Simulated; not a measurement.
**Ga2O3: a relaxation**

The task: find the equilibrium cell of Ga2O3.

Program: an electronic-structure code. Level of theory: DFT LDA, scalar-relativistic, plane waves, PAW. These are calculated values, not measurements.

## Step 1: The structure to begin with

The structure is orthorhombic, space group Cmcm (No. 63). Conventional cell: a = 2.820 Å, b = 9.394 Å, c = 7.284 Å, α = 90.00°, β = 90.00°, γ = 90.00°. Around Ga (site symmetry m2m) lie 6 O at 1.96 to 2.17 Å. Ga (site symmetry 2/m) is surrounded by 6 O at 1.98 to 2.08 Å. O (site symmetry m) has 4 Ga at 1.98 to 2.17 Å in its first shell of neighbours. O (site symmetry m2m) has 4 Ga at 1.96 to 2.08 Å in its first shell of neighbours.

Coordinates:

```xyz
10
Lattice="1.4102 -4.6972 0.0000 1.4102 4.6972 0.0000 0.0000 0.0000 7.2840" Properties=species:S:1:pos:R:3 pbc="T T T"
Ga    1.4102    2.3672    5.4630
Ga    1.4102   -2.3672    1.8210
Ga    0.0000    0.0000    0.0000
Ga    0.0000    0.0000    3.6420
O     1.4102    1.2859    3.0974
O     1.4102   -1.2859    4.1866
O     1.4102   -1.2859    6.7394
O     1.4102    1.2859    0.5446
O     1.4102    3.6917    1.8210
O     1.4102   -3.6917    5.4630
```

Source of the structure: the Materials Project (structure only).

## Step 2: A first look at the start

File input.yaml:

```yaml
crystal:
  lattice:
    - [1.410195, -4.697196, 0.0]
    - [1.410195, 4.697196, 0.0]
    - [0.0, 0.0, 7.284028]
  atoms:
    - { symbol: Ga, position: [0.248024, 0.751976, 0.75] }
    - { symbol: Ga, position: [0.751976, 0.248024, 0.25] }
    - { symbol: Ga, position: [0.0, 0.0, 0.0] }
    - { symbol: Ga, position: [0.0, 0.0, 0.5] }
    - { symbol: O, position: [0.363125, 0.636875, 0.425233] }
    - { symbol: O, position: [0.636875, 0.363125, 0.574767] }
    - { symbol: O, position: [0.636875, 0.363125, 0.925233] }
    - { symbol: O, position: [0.363125, 0.636875, 0.074767] }
    - { symbol: O, position: [0.107034, 0.892966, 0.25] }
    - { symbol: O, position: [0.892966, 0.107034, 0.75] }
basis:
  ecutwfc: 420
kpoints:
  mp_grid: { grid: [6, 6, 4] }
hamiltonian:
  xc: lda
scf:
  occupations: { method: gaussian, width: 0.1 }
output:
  forces: true
  stress: true
  eigenvalues: true
```

Run with:

```console
> dft run input.yaml --threads 2 --pin off --max-ram 5120MiB --backend cpu --events-out ev --progress --plain --runs-dir out
```

The log of the run, shortened:

```text
Warning: RAYON_NUM_THREADS=2 ignored (pool sized by the plan → 2); use --threads N
[...]
Pseudopotentials: kind: paw
Pseudopotential: Ga, paw, valence charge 13, recommended cutoff 420 eV (normal), Ga.paw
Pseudopotential: O, paw, valence charge 6, recommended cutoff 420 eV (normal), O.paw
Functional definition: SPW92
[...]
Crystal: 10 atoms, lattice volume = 96.498 Å³
Basis set: ecut = 420 eV, 1887 PW (Γ)
Bands: 54, of which v1, the nominal top of the filled ones, is band 44 counted from 1 (43 counted from 0)
Symmetry: 8 space group operations
Space group: Cmcm (ITA 63), of the structure as read, at distance tolerance 4.6e-5 Å
k-points: 39 of 144
[...]
E sigma→0 (E₀):  -18161.067789 eV
Fermi energy:    10.131036 eV
[...]
--- Forces (eV/Å), atoms counted from 1 ---
  atom   1  Ga     0.00000000    -0.14893855    -0.00000000
  atom   2  Ga     0.00000000     0.14893855     0.00000000
  atom   3  Ga     0.00000000     0.00000000     0.00000000
  atom   4  Ga    -0.00000000    -0.00000000     0.00000000
  atom   5  O     -0.00000000    -0.18938128     0.00416897
  atom   6  O      0.00000000     0.18938128    -0.00416897
  atom   7  O      0.00000000     0.18938128     0.00416897
  atom   8  O     -0.00000000    -0.18938128    -0.00416897
[...]
--- Stress (GPa, compression-positive) ---
      -15.960741      -0.000000       0.000000
       -0.000000     -14.885506      -0.000000
        0.000000      -0.000000     -12.718331
  P = ⅓ Tr σ = -14.5215 GPa (-145.215 kbar)
--- Band table (eV; the first three rows and the last of 39) ---
[...]
```

It took 6.4 s on 2 threads of Intel Xeon at 2.70GHz, shared host; peak memory 0.49 GiB.

The probe gives pressure -14.5 GPa, largest force 0.29 eV/Å, gap on this mesh 1.15 eV. With stress or forces this large, a rough relaxation on a coarse mesh goes ahead of the careful one.

[end of part 1 of 3]
